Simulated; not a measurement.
# BaTa3O2: from a guess to a relaxed structure

Where does this trial cell of BaTa3O2 go when cell and atoms are let free?

Program: an electronic-structure code. Level of theory: DFT PBE, scalar-relativistic, plane waves, PAW. These are calculated values, not measurements.

## 1. The starting structure

The structure is orthorhombic, space group Cmmm (No. 65). Conventional cell: a = 5.268 Å, b = 8.827 Å, c = 4.137 Å, α = 90.00°, β = 90.00°, γ = 90.00°. Ba (site symmetry mmm) has 10 Ta at 2.99 to 3.35 Å and 8 O at 3.30 Å in its first shell of neighbours. Around Ta (site symmetry m2m) lie 5 Ta at 2.51 to 3.07 Å and 4 O at 2.58 Å and 3 Ba at 2.99 to 3.00 Å. Ta (site symmetry mmm) has 4 Ta at 2.51 Å and 4 O at 2.57 Å in its first shell of neighbours. O (site symmetry 2/m) has 6 Ta at 2.57 to 2.58 Å and 2 O at 2.63 Å and 4 Ba at 3.30 Å in its first shell of neighbours.

Coordinates:

```
Ba Ta O
1.0
     2.63393   -4.41333    0.00000
     2.63393    4.41333    0.00000
     0.00000    0.00000    4.13654
Ba Ta O
1 3 2
Direct
  0.50000 0.50000 0.00000
  0.16013 0.83987 0.00000
  0.83987 0.16013 0.00000
  0.00000 0.00000 0.50000
  0.00000 0.50000 0.50000
  0.50000 0.00000 0.50000
```

A structure generator made this guess: species swapped into a database cell of CeGa2Cu3 (Cmmm, No. 65), with Ba on the Ce sites, O on the Ga sites and Ta on the Cu sites. Lengths come from tabulated atomic sizes and are only a guess.

## 2. Probe: one point on a coarse mesh

input.yaml reads:

```yaml
crystal:
  lattice:
    - [2.63393261, -4.41332543, 0.0]
    - [2.63393261, 4.41332543, 0.0]
    - [0.0, 0.0, 4.13654394]
  atoms:
    - { symbol: Ba, position: [0.5, 0.5, 0.0] }
    - { symbol: Ta, position: [0.1601293, 0.8398707, 0.0] }
    - { symbol: Ta, position: [0.8398707, 0.1601293, 0.0] }
    - { symbol: Ta, position: [0.0, 0.0, 0.5] }
    - { symbol: O, position: [0.0, 0.5, 0.5] }
    - { symbol: O, position: [0.5, 0.0, 0.5] }
basis:
  ecutwfc: 420
kpoints:
  mp_grid: { grid: [4, 4, 4] }
hamiltonian:
  xc: pbe
scf:
  occupations: { method: gaussian, width: 0.1 }
  lower_state_search: "off"
output:
  forces: true
  stress: true
  eigenvalues: true
```

Started as:

```
$ dft run input.yaml --threads 1 --pin off --max-ram 2560MiB --backend cpu --events-out ev --progress --plain --runs-dir out
```

The log of the run (excerpt; [...] marks lines left out):

```text
[...]
SCF converged after 8 iterations
Free energy (F): -36873.132202 eV
[...]
E sigma→0 (E₀):  -36873.117189 eV
Entropy (-TS):   -0.030026 eV (-5.004 meV/atom)
Fermi energy:    16.404173 eV
[...]
--- Forces (eV/Å), atoms counted from 1 ---
  atom   1  Ba     0.00000000     0.00000000     0.00000000
  atom   2  Ta     0.00000000    -3.21375579    -0.00000000
  atom   3  Ta     0.00000000     3.21375579     0.00000000
  atom   4  Ta     0.00000000     0.00000000     0.00000000
  atom   5  O      0.00000000     0.00000000     0.00000000
  atom   6  O      0.00000000    -0.00000000     0.00000000
[...]
--- Stress (GPa, compression-positive) ---
       18.358106       0.000000      -0.000000
        0.000000       7.772749       0.000000
       -0.000000       0.000000      17.522404
  P = ⅓ Tr σ = 14.5511 GPa (145.511 kbar)
--- Band table (eV; the first three rows and the last of 21) ---
[...]
```

Run time: 12 s. Hardware: 1 thread of Intel Xeon at 2.50GHz (Skylake/Cascade Lake), shared host; peak memory 0.41 GiB.

The probe gives pressure 14.6 GPa, largest force 3.21 eV/Å, gap on this mesh none (metal). A cheap, loose relaxation comes first.

## 3. Spin check on a coarse mesh

input.yaml, as its differences from that of step 2:

```diff
@@ -7,5 +7,5 @@
     - { symbol: Ba, position: [0.5, 0.5, 0.0] }
-    - { symbol: Ta, position: [0.1601293, 0.8398707, 0.0] }
-    - { symbol: Ta, position: [0.8398707, 0.1601293, 0.0] }
-    - { symbol: Ta, position: [0.0, 0.0, 0.5] }
+    - { symbol: Ta, position: [0.1601293, 0.8398707, 0.0], spin: 1.0 }
+    - { symbol: Ta, position: [0.8398707, 0.1601293, 0.0], spin: 1.0 }
+    - { symbol: Ta, position: [0.0, 0.0, 0.5], spin: 1.0 }
     - { symbol: O, position: [0.0, 0.5, 0.5] }
@@ -25 +25,4 @@
   eigenvalues: true
+  populations: true
+magnetization:
+  spin_polarized: true
```

Started as:

```
$ dft run input.yaml --threads 1 --pin off --max-ram 2560MiB --backend cpu --events-out ev --progress --plain --runs-dir out
```

The log of the run (excerpt; [...] marks lines left out):

```text
[...]
SCF converged after 22 iterations
Magnetization: 0.0430 μB (30.5215 up, 30.4785 down)
Absolute magnetization: 0.0785 μB (∫|ρ↑−ρ↓|, with the PAW one-centre terms)
Spin contamination: 0.0035 ħ² per cell (⟨S²⟩ above its minimum at these occupations)
[...]
       -0.000000       0.000000      17.524521
  P = ⅓ Tr σ = 14.5499 GPa (145.499 kbar)
--- Band table (eV; the first three rows and the last of 42) ---
[...]
--- Löwdin populations: 6 sites ---
  site symbol       q [e]    m [muB]
     0     Ba      8.0972     0.0034
     1     Ta     12.8213    -0.0083
     2     Ta     12.8213    -0.0083
     3     Ta     12.9367     0.0539
     4      O      6.7189     0.0002
     5      O      6.7189     0.0002
  spilling = 0.014521 (of n_electrons = 61.000000)
```

Wall time 67 s (1 thread of Intel Xeon at 2.50GHz (Skylake/Cascade Lake), shared host); peak memory 0.46 GiB.

By site:

| atom | Löwdin electrons |
| --- | --- |
| Ba1 | 8.10 |
| Ta2 | 12.82 |
| Ta3 | 12.82 |
| Ta4 | 12.94 |
| O5 | 6.72 |
| O6 | 6.72 |

The Löwdin counts miss 0.89 of the 61 electrons, which the atomic orbitals do not span, so they are no charges.

The same cell is solved with trial moments on Ta. The workflow keeps spin only above 0.25 μB on a site, so the next run goes without spin.

## 4. Rough relaxation on the coarse mesh

input.yaml reads:

```yaml
crystal:
  lattice:
    - [2.63393261, -4.41332543, 0.0]
    - [2.63393261, 4.41332543, 0.0]
    - [0.0, 0.0, 4.13654394]
  atoms:
    - { symbol: Ba, position: [0.5, 0.5, 0.0] }
    - { symbol: Ta, position: [0.1601293, 0.8398707, 0.0] }
    - { symbol: Ta, position: [0.8398707, 0.1601293, 0.0] }
    - { symbol: Ta, position: [0.0, 0.0, 0.5] }
    - { symbol: O, position: [0.0, 0.5, 0.5] }
    - { symbol: O, position: [0.5, 0.0, 0.5] }
basis:
  ecutwfc: 420
kpoints:
  mp_grid: { grid: [4, 4, 4] }
hamiltonian:
  xc: pbe
scf:
  occupations: { method: gaussian, width: 0.1 }
  lower_state_search: "off"
output:
  forces: true
  stress: true
  eigenvalues: true
relax:
  adjacent_minimum: "off"
  f_tol: 0.04
  max_steps: 70
  cell: { stress_tol: 0.4 }
```

Started as:

```
$ dft run input.yaml --threads 1 --pin off --max-ram 2560MiB --backend cpu --events-out ev --progress --plain --runs-dir out
```

The log of the run:

```text
Warning: RAYON_NUM_THREADS=1 ignored (pool sized by the plan → 1); use --threads N
Engine: dft, x86_64-unknown-linux-gnu
Pseudopotentials: kind: paw
Pseudopotential: Ba, paw, valence charge 10, recommended cutoff 420 eV (normal), Ba.paw
Pseudopotential: Ta, paw, valence charge 13, recommended cutoff 420 eV (normal), Ta.paw
Pseudopotential: O, paw, valence charge 6, recommended cutoff 420 eV (normal), O.paw
Functional definition: PBE
  parameter kappa = 0.804
  parameter beta = 0.06672455060314922
  exchange = pbe_x(kappa = kappa, mu = beta*pi^2/3)
  correlation = pbe_c(beta = beta)
Crystal: 6 atoms, lattice volume = 96.170 Å³
Basis set: ecut = 420 eV, 1867 PW (Γ), exchange–correlation on 72×72×60 points (8 copies of the dense FFT grid, shifted against one another)
Bands: 37, of which v1, the nominal top of the filled ones, is band 31 counted from 1 (30 counted from 0)
Symmetry: 8 space group operations
Space group: Cmmm (ITA 65), of the structure as read, at distance tolerance 4.6e-5 Å
k-points: 21 of 64
Non-local potential: Ba, projectors of the file, l = 0: 3, l = 1: 2, l = 2: 2, l = 3: 2
Non-local potential: Ta, projectors of the file, l = 0: 3, l = 1: 2, l = 2: 2, l = 3: 1
Non-local potential: O, projectors of the file, l = 0: 2, l = 1: 2, l = 2: 1
PAW form: soft (Blöchl's): semilocal exchange-correlation on the pseudo side does not see the compensation charge
PAW one-centre angular grid: Ba, 194 points (default); XC on 64 Gauss nodes
PAW one-centre angular grid: Ta, 590 points (default); XC on 64 Gauss nodes
PAW one-centre angular grid: O, 110 points (default); XC on 64 Gauss nodes
Initial density: superposition of atomic densities (neutral atoms: chi_scale 0, normalization atom), corrected by the library's trained network
Initial wavefunctions: pseudopotential atomic-orbital guess
Functional: x = pbe(κ = 0.804, μ = 0.2195149727645171), c = pbe(β = 0.06672455060314922)
SCF iter   1: F=—  HF=-36873.145455 eV  |F-HF|=—  |Δ(HF+E_count)|=         —  Δρ=8.53e-3  dr2=7.16e-2  ethr=1.77e-3  ⟨swp⟩=6.1  Hψ=3489  notcnv=0
preconditioner: auto → Kerker (q_TF=auto, 2.529 Å⁻¹)  [metal: Δε(μ)=0.026 eV  Ē_g=8.078 eV  σ=0.100 eV  W_gap=0.14  n_scr=26 (ndim 8)  ℏωp=22.4 eV  f_vac=0.000  D(μ)=6.17/eV (n_scr^D=70)]
SCF iter   2: F=—  HF=-36873.136153 eV  |F-HF|=—  |Δ(HF+E_count)|=   9.30e-3  Δρ=4.47e-3  dr2=2.36e-2  ethr=1.17e-4  ⟨swp⟩=1.2  Hψ=950  notcnv=0
SCF iter   3: F=—  HF=-36873.132313 eV  |F-HF|=—  |Δ(HF+E_count)|=   3.84e-3  Δρ=7.79e-4  dr2=1.06e-3  ethr=3.86e-5  ⟨swp⟩=2.1  Hψ=1333  notcnv=0
SCF iter   4: F=—  HF=-36873.132199 eV  |F-HF|=—  |Δ(HF+E_count)|=   1.14e-4  Δρ=2.91e-4  dr2=1.30e-4  ethr=1.74e-6  ⟨swp⟩=2.0  Hψ=1222  notcnv=0
SCF iter   5: F=—  HF=-36873.132205 eV  |F-HF|=—  |Δ(HF+E_count)|=   6.08e-6  Δρ=8.93e-5  dr2=1.43e-5  ethr=2.13e-7  ⟨swp⟩=2.0  Hψ=1145  notcnv=0
SCF iter   6: F=—  HF=-36873.132201 eV  |F-HF|=—  |Δ(HF+E_count)|=   4.08e-6  Δρ=3.37e-5  dr2=1.52e-6  ethr=2.34e-8  ⟨swp⟩=2.0  Hψ=1304  notcnv=0
SCF iter   7: F=—  HF=-36873.132202 eV  |F-HF|=—  |Δ(HF+E_count)|=   7.00e-7  Δρ=8.94e-6  dr2=1.14e-7  ethr=2.50e-9  ⟨swp⟩=2.0  Hψ=1174  notcnv=0
SCF iter   8: F=-36873.132202 eV  HF=-36873.132202 eV  |F-HF|=1.17e-9  |Δ(HF+E_count)|=   5.17e-8  Δρ=2.38e-6  dr2=7.92e-9  ethr=1.64e-10  ⟨swp⟩=8.2  Hψ=3367  notcnv=0
SCF 1 converged in 8 iterations: F = -36873.132202 eV  dr2 = 7.92e-9
relax step   1: F+E_penalty+E_count = -36873.13220175 eV  Δ(F+E_penalty+E_count) = +0.000e0 eV  max|allowed force component| = 3.214e0 eV/Å  Δτ_max = 0.0000 Å  P = +14.551 GPa  Ω = 96.170 Å³  (8 SCF iters, dr2 threshold 1.00e-7 eV, accepted)
[... from here on, the SCF cycles and remarks between the steps are left out ...]
relax step   2: F+E_penalty+E_count = -36874.10362367 eV  Δ(F+E_penalty+E_count) = -9.714e-1 eV  max|allowed force component| = 2.750e-1 eV/Å  Δτ_max = 0.1807 Å  P = +0.017 GPa  Ω = 103.712 Å³  energy of the carried Pulay correction = -1.299e-2 eV  (8 SCF iters, dr2 threshold 6.00e-7 eV, accepted)
relax step   3: F+E_penalty+E_count = -36874.11388931 eV  Δ(F+E_penalty+E_count) = -1.027e-2 eV  max|allowed force component| = 7.999e-2 eV/Å  Δτ_max = 0.0182 Å  P = -0.249 GPa  Ω = 103.807 Å³  energy of the carried Pulay correction = -1.314e-2 eV  (6 SCF iters, dr2 threshold 6.00e-7 eV, accepted)
relax step   4: F+E_penalty+E_count = -36874.11710889 eV  Δ(F+E_penalty+E_count) = -3.220e-3 eV  max|allowed force component| = 3.116e-2 eV/Å  Δτ_max = 0.0113 Å  P = -0.088 GPa  Ω = 103.554 Å³  energy of the carried Pulay correction = -1.273e-2 eV  (6 SCF iters, dr2 threshold 6.00e-7 eV, accepted)
relax step   5: F+E_penalty+E_count = -36874.24914076 eV  Δ(F+E_penalty+E_count) = -1.320e-1 eV  max|allowed force component| = 6.964e-2 eV/Å  Δτ_max = 0.1178 Å  P = +2.016 GPa  Ω = 100.554 Å³  energy of the carried Pulay correction = -7.671e-3 eV  (7 SCF iters, dr2 threshold 6.00e-7 eV, accepted)
relax step   6: F+E_penalty+E_count = -36874.82720585 eV  Δ(F+E_penalty+E_count) = -5.781e-1 eV  max|allowed force component| = 3.190e-4 eV/Å  Δτ_max = 0.0794 Å  P = +3.798 GPa  Ω = 98.399 Å³  energy of the carried Pulay correction = -3.943e-3 eV  (8 SCF iters, dr2 threshold 6.00e-7 eV, accepted)
relax step   7: F+E_penalty+E_count = -36875.71778364 eV  Δ(F+E_penalty+E_count) = -8.906e-1 eV  max|allowed force component| = 4.406e-1 eV/Å  Δτ_max = 0.0685 Å  P = +5.912 GPa  Ω = 96.705 Å³  energy of the carried Pulay correction = -9.545e-4 eV  (8 SCF iters, dr2 threshold 6.00e-7 eV, accepted)
relax step   8: F+E_penalty+E_count = -36876.61122263 eV  Δ(F+E_penalty+E_count) = -8.934e-1 eV  max|allowed force component| = 1.028e0 eV/Å  Δτ_max = 0.0447 Å  P = +8.555 GPa  Ω = 95.267 Å³  energy of the carried Pulay correction = +1.623e-3 eV  (7 SCF iters, dr2 threshold 6.00e-7 eV, accepted)
relax step   9: F+E_penalty+E_count = -36877.37688506 eV  Δ(F+E_penalty+E_count) = -7.657e-1 eV  max|allowed force component| = 3.989e-1 eV/Å  Δτ_max = 0.0573 Å  P = +5.860 GPa  Ω = 97.296 Å³  energy of the carried Pulay correction = -2.004e-3 eV  (7 SCF iters, dr2 threshold 6.00e-7 eV, accepted)
relax step  10: F+E_penalty+E_count = -36877.91122001 eV  Δ(F+E_penalty+E_count) = -5.343e-1 eV  max|allowed force component| = 5.629e-1 eV/Å  Δτ_max = 0.0263 Å  P = +4.675 GPa  Ω = 98.549 Å³  energy of the carried Pulay correction = -4.205e-3 eV  (8 SCF iters, dr2 threshold 6.00e-7 eV, accepted)
relax step  11: F+E_penalty+E_count = -36878.25457491 eV  Δ(F+E_penalty+E_count) = -3.434e-1 eV  max|allowed force component| = 6.232e-1 eV/Å  Δτ_max = 0.1061 Å  P = +2.559 GPa  Ω = 100.982 Å³  energy of the carried Pulay correction = -8.402e-3 eV  (8 SCF iters, dr2 threshold 6.00e-7 eV, accepted)
relax step  12: F+E_penalty+E_count = -36878.36646714 eV  Δ(F+E_penalty+E_count) = -1.119e-1 eV  max|allowed force component| = 4.571e-1 eV/Å  Δτ_max = 0.0629 Å  P = -4.924 GPa  Ω = 105.143 Å³  energy of the carried Pulay correction = -1.534e-2 eV  (8 SCF iters, dr2 threshold 6.00e-7 eV, accepted)
relax step  13: F+E_penalty+E_count = -36878.42634263 eV  Δ(F+E_penalty+E_count) = -5.988e-2 eV  max|allowed force component| = 4.701e-1 eV/Å  Δτ_max = 0.0408 Å  P = +1.221 GPa  Ω = 101.798 Å³  energy of the carried Pulay correction = -9.786e-3 eV  (8 SCF iters, dr2 threshold 6.00e-7 eV, accepted)
relax step  14: F+E_penalty+E_count = -36878.44272943 eV  Δ(F+E_penalty+E_count) = -1.639e-2 eV  max|allowed force component| = 2.650e-2 eV/Å  Δτ_max = 0.0188 Å  P = +0.739 GPa  Ω = 101.871 Å³  energy of the carried Pulay correction = -9.908e-3 eV  (7 SCF iters, dr2 threshold 6.00e-7 eV, accepted)
relax step  15: F+E_penalty+E_count = -36878.44181673 eV  Δ(F+E_penalty+E_count) = +9.127e-4 eV  max|allowed force component| = 9.986e-2 eV/Å  Δτ_max = 0.0034 Å  P = -0.629 GPa  Ω = 102.518 Å³  energy of the carried Pulay correction = -1.100e-2 eV  (7 SCF iters, dr2 threshold 6.00e-7 eV, accepted)
relax step  16: F+E_penalty+E_count = -36878.44459786 eV  Δ(F+E_penalty+E_count) = -2.781e-3 eV  max|allowed force component| = 1.346e-2 eV/Å  Δτ_max = 0.0056 Å  P = +0.023 GPa  Ω = 102.218 Å³  energy of the carried Pulay correction = -1.049e-2 eV  (6 SCF iters, dr2 threshold 6.00e-7 eV, accepted)
relax step  17: F+E_penalty+E_count = -36879.29146549 eV  Δ(F+E_penalty+E_count) = -8.469e-1 eV  max|allowed force component| = 7.463e-3 eV/Å  Δτ_max = 0.0000 Å  P = +6.754 GPa  Ω = 102.218 Å³  stress off target by 1.55e1 GPa  SCF on the basis re-selected at this cell (its energy is not comparable with the rows above)  (7 SCF iters)
relax step  18: F+E_penalty+E_count = -36879.56900565 eV  Δ(F+E_penalty+E_count) = -2.775e-1 eV  max|allowed force component| = 4.965e-4 eV/Å  Δτ_max = 0.0303 Å  P = +3.377 GPa  Ω = 105.502 Å³  energy of the carried Pulay correction = -6.644e-3 eV  (6 SCF iters, dr2 threshold 6.00e-7 eV, accepted)
relax step  19: F+E_penalty+E_count = -36879.71057348 eV  Δ(F+E_penalty+E_count) = -1.416e-1 eV  max|allowed force component| = 2.816e-2 eV/Å  Δτ_max = 0.0308 Å  P = +1.178 GPa  Ω = 108.253 Å³  energy of the carried Pulay correction = -1.355e-2 eV  (8 SCF iters, dr2 threshold 6.00e-7 eV, accepted)
relax step  20: F+E_penalty+E_count = -36879.73403575 eV  Δ(F+E_penalty+E_count) = -2.346e-2 eV  max|allowed force component| = 1.433e-1 eV/Å  Δτ_max = 0.0267 Å  P = +0.072 GPa  Ω = 109.981 Å³  energy of the carried Pulay correction = -1.863e-2 eV  (8 SCF iters, dr2 threshold 6.00e-7 eV, accepted)
relax step  21: F+E_penalty+E_count = -36879.73720880 eV  Δ(F+E_penalty+E_count) = -3.173e-3 eV  max|allowed force component| = 2.220e-2 eV/Å  Δτ_max = 0.0062 Å  P = -0.175 GPa  Ω = 109.927 Å³  energy of the carried Pulay correction = -1.845e-2 eV  (6 SCF iters, dr2 threshold 6.00e-7 eV, accepted)
relax step  22: F+E_penalty+E_count = -36879.77710165 eV  Δ(F+E_penalty+E_count) = -3.989e-2 eV  max|allowed force component| = 2.509e-2 eV/Å  Δτ_max = 0.0000 Å  P = +0.072 GPa  Ω = 109.927 Å³  stress off target by 8.53e-1 GPa  SCF on the basis re-selected at this cell (its energy is not comparable with the rows above)  (6 SCF iters)
relax step  23: F+E_penalty+E_count = -36879.77914147 eV  Δ(F+E_penalty+E_count) = -2.040e-3 eV  max|allowed force component| = 6.636e-3 eV/Å  Δτ_max = 0.0034 Å  P = -0.037 GPa  Ω = 110.149 Å³  energy of the carried Pulay correction = -3.915e-4 eV  (6 SCF iters, dr2 threshold 6.00e-7 eV, accepted)
relax step  24: F+E_penalty+E_count = -36879.77959694 eV  Δ(F+E_penalty+E_count) = -4.555e-4 eV  max|allowed force component| = 6.878e-3 eV/Å  Δτ_max = 0.0000 Å  P = -0.035 GPa  Ω = 110.149 Å³  stress off target by 1.72e-1 GPa  SCF on the basis re-selected at this cell (its energy is not comparable with the rows above)  (5 SCF iters)
basis re-selected at this cell: Δ(F+E_penalty+E_count) = -4.555e-4 eV, ΔP = +0.002 GPa vs the last step (what re-selecting the basis moved, of the pressure what is left beyond the Pulay correction that the steps carried, after the strain that the cell walked since its last selection, with what the two solves' SCF thresholds leave and, on support functions, any second-order correction that the steps lacked; it is no measure of the basis error at this ecutwfc). This SCF's stress stands 1.72e-1 GPa from its target on what of the cell is left free (relax.cell.stress_tol is 4.00e-1 GPa) and its largest allowed force component is 6.88e-3 eV/Å (relax.f_tol is 4.00e-2 eV/Å): within both
SCF converged after 5 iterations
Free energy (F): -36879.779597 eV
Harris-Foulkes:  -36879.779597 eV  (|F-HF|=2.02e-9)
Internal energy: -36879.755433 eV  (E = F + TS)
E sigma→0 (E₀):  -36879.767515 eV
Entropy (-TS):   -0.024164 eV (-4.027 meV/atom)
Fermi energy:    14.401422 eV
--- Per-component energies (eV) ---
  E_band       = -478.456838
  E_kinetic    = 1617.716886
  E_local      = -3650.034731  (includes V_loc(G=0)·N_el)
  E_nonlocal   = 197.562970
  E_hartree    = 1368.172508
  E_xc         = -970.153140
  E_vxc        = -935.323580  (∫ρ·V_xc dr)
  E_paw        = -30731.282143  (= ΣΔE_a)
  E_vpaw       = -444.727570  (= ΣTr[D̂ρ^β])
  E_aug_tail   = 0.005202  (compensation charges beyond the density's cutoff)
  E_ewald      = -4711.742984
  E_smearing   = -0.024164  (= −TS)
  E_closure    = 0.000000  (closes the sum)
  Σ components = -36879.779597   (vs F -36879.779597, Δ=0.00e0)
--- Forces (eV/Å), atoms counted from 1 ---
  atom   1  Ba     0.00000000    -0.00000000     0.00000000
  atom   2  Ta     0.00000000    -0.00687849     0.00000000
  atom   3  Ta     0.00000000     0.00687849    -0.00000000
  atom   4  Ta    -0.00000000     0.00000000     0.00000000
  atom   5  O     -0.00000000     0.00000000     0.00000000
  atom   6  O     -0.00000000     0.00000000     0.00000000
  max |Σ_I F_I| component: 6.94e-18 eV/Å
--- Stress (GPa, compression-positive) ---
       -0.168009       0.000000       0.000000
        0.000000       0.171520       0.000000
        0.000000       0.000000      -0.107271
  P = ⅓ Tr σ = -0.0346 GPa (-0.346 kbar)
--- Band table (eV; the first three rows and the last of 21) ---
  k-point 0: bands = ["-54.5049", "-54.4950", "-52.8786", "-21.4349", "-21.1739", "-20.9126", "-20.8980", "-20.6289", "-20.5906", "-19.5694", "-19.2618", "-19.0288", "-14.0305", "-6.6389", "-5.7906", "0.7191", "0.8286", "3.9584", "5.3551", "7.7300", "7.8324", "8.7402", "8.7786", "8.8771", "9.1683", "11.0656", "12.0133", "12.9633", "13.4301", "14.0070", "14.7427", "15.3044", "15.4905", "15.5183", "15.9353", "16.3734", "16.4089"]
[... 3 lines left out ...]
--- Relaxed structure (21 steps of the walk, 21 accepted, 3 SCFs on fresh bases) ---
  F+E_penalty+E_count = -36879.77959694 eV   max|allowed force component| = 6.878e-3 eV/Å   (the final SCF, on the basis selected at the relaxed cell)
  cell:  # Å, volume = 110.1492 Å³
    - [2.922364614450431, -6.507139455958487, -4.276932112914016e-17]
    - [2.922364614450431, 6.507139455958487, 4.2769321129140145e-17]
    - [-1.422607328588901e-32, 4.008704523170834e-17, 2.8961873668606324]
  atoms:
    - { symbol: Ba, position: [0.5, 0.5, -1.7285125601705516e-33] }
    - { symbol: Ta, position: [0.19238351375238044, 0.8076164862476196, -3.820542192987964e-18] }
    - { symbol: Ta, position: [0.8076164862476196, 0.19238351375238044, 3.820542192987961e-18] }
    - { symbol: Ta, position: [-4.667646110389957e-19, 4.667646110389959e-19, 0.4999999999999999] }
    - { symbol: O, position: [1.5401178007258349e-18, 0.5, 0.4999999999999999] }
    - { symbol: O, position: [0.5, -1.5401178007258324e-18, 0.4999999999999999] }
```

Wall time 6.3 min (1 thread of Intel Xeon at 2.50GHz (Skylake/Cascade Lake), shared host); peak memory 0.44 GiB.

Step by step:

| step | E - E(step 1) (eV/cell) | largest force component (eV/Å) | pressure (GPa) | volume (Å³) |
| --- | --- | --- | --- | --- |
| 1 | 0.0000 | 3.2138 | 14.55 | 96.17 |
| 2 | -0.9714 | 0.2750 | 0.02 | 103.71 |
| 3 | -0.9817 | 0.0800 | -0.25 | 103.81 |
| 4 | -0.9849 | 0.0312 | -0.09 | 103.55 |
| 5 | -1.1169 | 0.0696 | 2.02 | 100.55 |
| 6 | -1.6950 | 0.0003 | 3.80 | 98.40 |
| 7 | -2.5856 | 0.4406 | 5.91 | 96.70 |
| 8 | -3.4790 | 1.0282 | 8.56 | 95.27 |
| 9 | -4.2447 | 0.3989 | 5.86 | 97.30 |
| 10 | -4.7790 | 0.5629 | 4.68 | 98.55 |
| 11 | -5.1224 | 0.6232 | 2.56 | 100.98 |
| 12 | -5.2343 | 0.4571 | -4.92 | 105.14 |
| 13 | -5.2941 | 0.4701 | 1.22 | 101.80 |
| 14 | -5.3105 | 0.0265 | 0.74 | 101.87 |
| 15 | -5.3096 | 0.0999 | -0.63 | 102.52 |
| 16 | -5.3124 | 0.0135 | 0.02 | 102.22 |
| 17 | -6.1593 | 0.0075 | 6.75 | 102.22 |
| 18 | -6.4368 | 0.0005 | 3.38 | 105.50 |
| 19 | -6.5784 | 0.0282 | 1.18 | 108.25 |
| 20 | -6.6018 | 0.1433 | 0.07 | 109.98 |
| 21 | -6.6050 | 0.0222 | -0.18 | 109.93 |
| 22 | -6.6449 | 0.0251 | 0.07 | 109.93 |
| 23 | -6.6469 | 0.0066 | -0.04 | 110.15 |
| 24 | -6.6474 | 0.0069 | -0.03 | 110.15 |

Step 1 is the start. Steps 17, 22, 24 each repeat the geometry before them on a plane-wave basis chosen anew, so the energy can jump there without any move.

Lengths and angles in the start's conventional setting:

|  | before | after | change |
| --- | --- | --- | --- |
| a (Å) | 5.268 | 5.845 | +11.0 % |
| b (Å) | 8.827 | 13.014 | +47.4 % |
| c (Å) | 4.137 | 2.896 | -30.0 % |
| volume (Å³/atom) | 16.03 | 18.36 | +14.5 % |
| shortest distance (Å) | 2.505 | 2.190 | -12.6 % |
| space group (0.01 Å) | Cmmm | Cmmm | same |

Forces and stress were held to the start's 8 operations: a distortion of lower symmetry was not tested.

[end of part 1 of 3]
